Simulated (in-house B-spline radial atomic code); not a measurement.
# Fm⁸⁹⁺: ionisation energy by several methods

Wanted: one ionisation energy, Fm⁸⁹⁺ to configuration [He] 2s2 2p6, up the ladder of functionals.

Method: scalar-relativistic (X2C), several functionals, spin-polarised; spherical all-electron atom at the radial basis limit. Code: in-house B-spline radial atomic code version 1.

## Step 1: The system

- element: fermium (Z = 100)
- charge: +89
- electrons: 11
- configuration: [Ne] 3s1
- nucleus: Fermi, rms radius 5.885 fm

The outer shells:

[Ne] 3s1
```
[Ne] core
3s [↑ ]
```

Where spins are not typed, each open shell is filled with up spins first.

## Step 2: r2SCAN0, a global hybrid

The run's settings:

```ini
Z = 100
electrons = 11.0
configuration = [Ne] 3s1
hamiltonian = x2c
method = r2scan0
spin_polarised = True
nucleus = fermi
rms_radius = 5.885171946257791
mass_number = 257
atomic_mass = 257.095105419
speed_of_light = 137.035999084
```

Main fields of the result record, rounded:

```text
{
  "status": "converged",
  "scf [iteration, energy, orbital gradient]": [
    [1, -22619.534361, 0.308],
    [2, -22619.5437046, 0.00281],
    [3, -22619.5437047, 0.00142],
    [4, -22619.5437048, 0.000716],
    [5, -22619.5437048, 6.78e-06],
    [6, -22619.5437048, 7.21e-08]
  ],
  "energy [hartree]": {"total": -22619.5437048, "kinetic": 31593.419264, "nuclear": -55335.5581205, "coulomb": 1352.79253405, "exact_exchange": -56.768451335, "xc": -173.428930959},
  "orbitals [hartree, bohr; first row names the columns]": [
    ["name", "occ", "eps", "<r>", "<r^2>", "<1/r>", "r_max"],
    ["1s up", 1.0, -5584.5242, 0.010993, 0.00017793, 171.08, 0.0057953],
    ["1s down", 1.0, -5583.8503, 0.010995, 0.00017798, 171.05, 0.0057966],
    ["2s up", 1.0, -1350.2124, 0.048547, 0.0028653, 42.162, 0.041704],
    ["2s down", 1.0, -1349.7026, 0.04856, 0.0028663, 42.139, 0.041719],
    ["2p up", 3.0, -1161.5202, 0.0463, 0.0026412, 28.206, 0.035679],
    ["2p down", 3.0, -1161.2094, 0.04629, 0.0026395, 28.208, 0.035684],
    ["3s up", 1.0, -551.88022, 0.12026, 0.016679, 15.879, 0.11499]
  ],
  "sum_r [bohr^k]": {"-1": 611.5468, "1": 0.5171268, "2": 0.0386089},
  "radius_at_0.001 [bohr]": 0.3572,
  "radius_enclosing [bohr]": {"0.5": 0.03988, "0.9": 0.09086, "0.99": 0.1723},
  "slater [hartree]": {
    "F0(2p up,2p up)": 19.72,
    "F2(2p up,2p up)": 9.1399,
    "F0(2p up,2p down)": 19.721,
    "F2(2p up,2p down)": 9.1408,
    "F0(2p up,3s up)": 9.8282,
    "G1(2p up,3s up)": 1.0825,
    "F0(2p down,2p down)": 19.723,
    "F2(2p down,2p down)": 9.1418,
    "F0(2p down,3s up)": 9.8285,
    "F0(3s up,3s up)": 7.4931
  },
  "ionisation_energy [hartree]": 553.82137
}
```

Wall time 0.23 s (1 thread, shared host).

The run also solves the next ion with the same method; the record keeps the difference, ionisation_energy. radius_at_0.001 is where the density falls to 0.001 electrons per bohr³. Meta-GGA runs start from a PBE run whose iterations are not counted.

Radial density 4πr²n(r) and radial functions P(r) = rR(r):

```tsv
r (bohr)	4πr²n	2p down	3s up
0.000866	50.87	0.0721	1.0462
0.00120	68.57	0.1111	1.2051
0.00166	89.84	0.1719	1.3625
0.00230	113.7	0.2677	1.5017
0.00318	136.8	0.4164	1.5916
0.00441	154.2	0.6478	1.5873
0.00611	159.0	0.9950	1.4259
0.00846	147.5	1.4952	1.0382
0.0117	125.5	2.1684	0.3780
0.0162	112.1	2.9909	-0.5282
0.0225	127.3	3.8316	-1.4817
0.0311	159.0	4.3892	-2.0140
0.0431	157.2	4.3172	-1.5646
0.0597	98.84	3.4246	0.1060
0.0826	38.66	2.0177	2.2393
0.114	15.60	0.7930	3.2623
0.158	6.053	0.1731	2.4146
0.219	0.8251	0.0169	0.9073
0.304	0.02120	0.0005	0.1456
0.421	6.051e-05	0.0000	0.0078
```

Clear maxima of the radial density (full grid of the record): 0.0061, 0.037 bohr.

X-ray form factor of the spherical density:

```tsv
sinθ/λ (1/Å)	f (electrons)
0	11.000
0.1	10.997
0.2	10.989
0.3	10.974
0.4	10.955
0.6	10.899
0.8	10.821
1	10.724
1.4	10.474
1.8	10.160
2.5	9.504
4	7.922
6	5.974
```

## Step 3: ωB97X, a range-separated hybrid

Settings: those of step 2 with these lines changed.

```diff
@@ -4,3 +4,3 @@
 hamiltonian = x2c
-method = r2scan0
+method = wb97x
 spin_polarised = True
```

Main fields:

```text
{
  "status": "converged",
  "iterations": 7,
  "energy [hartree]": {"total": -22624.0204926, "kinetic": 31612.8702423, "nuclear": -55355.0973659, "coulomb": 1352.92773739, "exact_exchange": -37.3826996062, "xc": -197.338406741},
  "orbitals [hartree, bohr; first row names the columns]": [
    ["name", "occ", "eps", "<r>"],
    ["1s up", 1.0, -5578.1014, 0.010992],
    ["1s down", 1.0, -5577.5592, 0.010993],
    ["2s up", 1.0, -1347.8688, 0.048565],
    ["2s down", 1.0, -1347.5399, 0.048558],
    ["2p up", 3.0, -1159.964, 0.046307],
    ["2p down", 3.0, -1159.7459, 0.046284],
    ["3s up", 1.0, -551.8683, 0.12011]
  ],
  "sum_r [bohr^k]": {"-1": 611.8273, "1": 0.5169935, "2": 0.03857129},
  "ionisation_energy [hartree]": 553.639522
}
```

It took 0.24 s on 1 thread, shared host.

## Step 4: LDA (PW92)

Settings: those of step 3 with these lines changed.

```diff
@@ -4,3 +4,3 @@
 hamiltonian = x2c
-method = wb97x
+method = lda,pw
 spin_polarised = True
```

Main fields:

```text
{
  "status": "converged",
  "iterations": 7,
  "energy [hartree]": {"total": -22602.1089978, "kinetic": 31558.2267626, "nuclear": -55299.8518353, "coulomb": 1352.13114004, "xc": -212.615065189},
  "orbitals [hartree, bohr; first row names the columns]": [
    ["name", "occ", "eps", "<r>"],
    ["1s up", 1.0, -5567.1434, 0.011005],
    ["1s down", 1.0, -5566.6526, 0.011006],
    ["2s up", 1.0, -1344.4787, 0.048619],
    ["2s down", 1.0, -1344.1513, 0.048611],
    ["2p up", 3.0, -1157.983, 0.046321],
    ["2p down", 3.0, -1157.6953, 0.046307],
    ["3s up", 1.0, -550.94055, 0.1202]
  ],
  "sum_r [bohr^k]": {"-1": 611.1031, "1": 0.5173202, "2": 0.03862942},
  "ionisation_energy [hartree]": 553.986869
}
```

Wall time 0.11 s (1 thread, shared host).

## Step 5: PBEsol, a GGA

Settings: those of step 4 with these lines changed.

```diff
@@ -4,3 +4,3 @@
 hamiltonian = x2c
-method = lda,pw
+method = pbesol
 spin_polarised = True
```

Main fields:

```text
{
  "status": "converged",
  "iterations": 7,
  "energy [hartree]": {"total": -22613.6036477, "kinetic": 31590.5422355, "nuclear": -55332.451034, "coulomb": 1352.5130369, "xc": -224.20788599},
  "orbitals [hartree, bohr; first row names the columns]": [
    ["name", "occ", "eps", "<r>"],
    ["1s up", 1.0, -5569.926, 0.010998],
    ["1s down", 1.0, -5569.478, 0.010999],
    ["2s up", 1.0, -1345.1299, 0.048595],
    ["2s down", 1.0, -1344.8102, 0.048587],
    ["2p up", 3.0, -1158.1455, 0.046314],
    ["2p down", 3.0, -1157.8645, 0.046302],
    ["3s up", 1.0, -551.05155, 0.12018]
  ],
  "sum_r [bohr^k]": {"-1": 611.5323, "1": 0.5172101, "2": 0.03861527},
  "ionisation_energy [hartree]": 554.13083
}
```

It took 0.12 s on 1 thread, shared host.

## Step 6: BP86, a GGA

Settings: those of step 5 with these lines changed.

```diff
@@ -4,3 +4,3 @@
 hamiltonian = x2c
-method = pbesol
+method = b88,p86
 spin_polarised = True
```

Main fields:

```text
{
  "status": "converged",
  "iterations": 7,
  "energy [hartree]": {"total": -22623.7200707, "kinetic": 31613.8217614, "nuclear": -55356.0105186, "coulomb": 1352.87664469, "xc": -234.407958162},
  "orbitals [hartree, bohr; first row names the columns]": [
    ["name", "occ", "eps", "<r>"],
    ["1s up", 1.0, -5572.5709, 0.010994],
    ["1s down", 1.0, -5572.1387, 0.010994],
    ["2s up", 1.0, -1345.7016, 0.048578],
    ["2s down", 1.0, -1345.3926, 0.048571],
    ["2p up", 3.0, -1158.4503, 0.046306],
    ["2p down", 3.0, -1158.1786, 0.046294],
    ["3s up", 1.0, -551.25296, 0.12015]
  ],
  "sum_r [bohr^k]": {"-1": 611.8321, "1": 0.5170859, "2": 0.03859621},
  "ionisation_energy [hartree]": 554.339739
}
```

Run time: 0.11 s. Hardware: 1 thread, shared host.

## Step 7: AM05, a GGA

Settings: those of step 6 with these lines changed.

```diff
@@ -4,3 +4,3 @@
 hamiltonian = x2c
-method = b88,p86
+method = am05
 spin_polarised = True
```

Main fields:

```text
{
  "status": "converged",
  "iterations": 7,
  "energy [hartree]": {"total": -22605.3195579, "kinetic": 31568.7350277, "nuclear": -55310.4156402, "coulomb": 1352.21420743, "xc": -215.853152796},
  "orbitals [hartree, bohr; first row names the columns]": [
    ["name", "occ", "eps", "<r>"],
    ["1s up", 1.0, -5567.5101, 0.011003],
    ["1s down", 1.0, -5567.0474, 0.011004],
    ["2s up", 1.0, -1344.6479, 0.048609],
    ["2s down", 1.0, -1344.3465, 0.048601],
    ["2p up", 3.0, -1157.9492, 0.04632],
    ["2p down", 3.0, -1157.6809, 0.046306],
    ["3s up", 1.0, -550.90083, 0.1202]
  ],
  "sum_r [bohr^k]": {"-1": 611.2496, "1": 0.5172935, "2": 0.03862538},
  "ionisation_energy [hartree]": 553.882777
}
```

Run time: 0.11 s. Hardware: 1 thread, shared host.

## Step 8: M06-L, a meta-GGA

Settings: those of step 7 with these lines changed.

```diff
@@ -4,3 +4,3 @@
 hamiltonian = x2c
-method = am05
+method = m06l
 spin_polarised = True
```

Main fields:

```text
{
  "status": "converged",
  "warnings": ["restarted with heavier damping"],
  "iterations": 31,
  "energy [hartree]": {"total": -22618.9207793, "kinetic": 31591.088527, "nuclear": -55333.2195196, "coulomb": 1352.78960573, "xc": -229.579392455},
  "orbitals [hartree, bohr; first row names the columns]": [
    ["name", "occ", "eps", "<r>"],
    ["1s up", 1.0, -5575.7306, 0.010996],
    ["1s down", 1.0, -5575.1267, 0.010997],
    ["2s up", 1.0, -1347.6795, 0.04855],
    ["2s down", 1.0, -1347.4005, 0.048541],
    ["2p up", 3.0, -1159.5814, 0.046301],
    ["2p down", 3.0, -1159.2989, 0.046292],
    ["3s up", 1.0, -551.012, 0.12021]
  ],
  "sum_r [bohr^k]": {"-1": 611.5199, "1": 0.5170705, "2": 0.03859134},
  "ionisation_energy [hartree]": 553.619107
}
```

It took 0.95 s on 1 thread, shared host.

## Step 9: Results

| method | rung | total energy (hartree) | ΔSCF (eV) | −ε highest (eV) | ΔSCF less tabulated (eV) |
| --- | --- | --- | --- | --- | --- |
| LDA (PW92) | LDA | -22602.1090 | 15074.8 | 14991.9 (3s up) | +74.8 |
| PBEsol | GGA | -22613.6036 | 15078.7 | 14994.9 (3s up) | +78.7 |
| BP86 | GGA | -22623.7201 | 15084.4 | 15000.4 (3s up) | +84.4 |
| AM05 | GGA | -22605.3196 | 15071.9 | 14990.8 (3s up) | +71.9 |
| M06-L | meta-GGA | -22618.9208 | 15064.7 | 14993.8 (3s up) | +64.7 |
| r2SCAN0 | global hybrid | -22619.5437 | 15070.2 | 15017.4 (3s up) | +70.2 |
| ωB97X | range-separated hybrid | -22624.0205 | 15065.3 | 15017.1 (3s up) | +65.3 |

The tabulated ionisation energy is 15000 ± 300 eV (tabulated theoretical; NIST Atomic Spectra Database). M06-L comes nearest (+64.7 eV) and BP86 is farthest (+84.4 eV, 0.56 %). Mean absolute error by rung: LDA 74.75 eV, GGA 78.31 eV, meta-GGA 64.74 eV, global hybrid 70.25 eV, range-separated hybrid 65.30 eV. The table's own uncertainty is as large as these misses, so the order means little. All methods miss on the same side by much the same amount, which points to something that they share. Relativistic terms that these runs lack can be as large as the gaps between close methods, so the nearest may be so by luck. Spin-orbit coupling is left out.

Cost against accuracy (CPU time on one thread of a shared host; * marks runs that also wrote radial tables):

| method | CPU time | miss (eV) |
| --- | --- | --- |
| LDA (PW92)* | 0.11 s | +74.8 |
| BP86 | 0.11 s | +84.4 |
| AM05 | 0.11 s | +71.9 |
| PBEsol* | 0.12 s | +78.7 |
| r2SCAN0* | 0.23 s | +70.2 |
| ωB97X* | 0.24 s | +65.3 |
| M06-L | 0.95 s | +64.7 |
